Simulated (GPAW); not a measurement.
Si2Ru, 3 atoms in the cell. Symmetry: Fm-3m, No. 225, cubic system. Conventional cell: a = 5.683 Å, b = 5.683 Å, c = 5.683 Å, α = 90.00°, β = 90.00°, γ = 90.00°. Around Ru (site symmetry m-3m) lie 8 Si at 2.46 Å. Si (site symmetry -43m) is surrounded by 4 Ru at 2.46 Å. The cell comes from a database or a generator and needn't be the stable form of this composition.

| Property | Result |
| --- | --- |
| Program | GPAW 26.7.0 |
| Task | single point |
| Functional | PBE |
| Potentials or basis | GPAW PAW data sets (gpaw-data 1.2.1) |
| Cutoff | 600 eV |
| Basis | pw |
| k mesh | 8 × 8 × 8 |
| Occupations | fermi-dirac, width 0.05 eV |
| Spin | no spin polarisation |
| Maxiter | 150 |

Potentials or basis: GPAW PAW data sets (gpaw-data 1.2.1), pw.

Launch:

```console
$ OMP_NUM_THREADS=1 gpaw run Si2Ru.cif -p 'mode=PW(600),xc=PBE,kpts={size:(8,8,8),gamma:True},occupations={name:fermi-dirac,width:0.05},nbands=24,convergence={density:1e-05,energy:1e-05},maxiter=150,txt=gpaw.txt' --properties efs -w gs.gpw
```

Hardware: 1 thread of Intel(R) Xeon(R) CPU @ 2.60GHz (Ice Lake) (shared host).

Estimate the wall time of this run.

It took 17 s on 1 thread of Intel(R) Xeon(R) CPU @ 2.60GHz (Ice Lake) (shared host), peak memory 0.18 GiB. Counts: scf iterations 10, plane waves 1543, bands 24, k points 29.
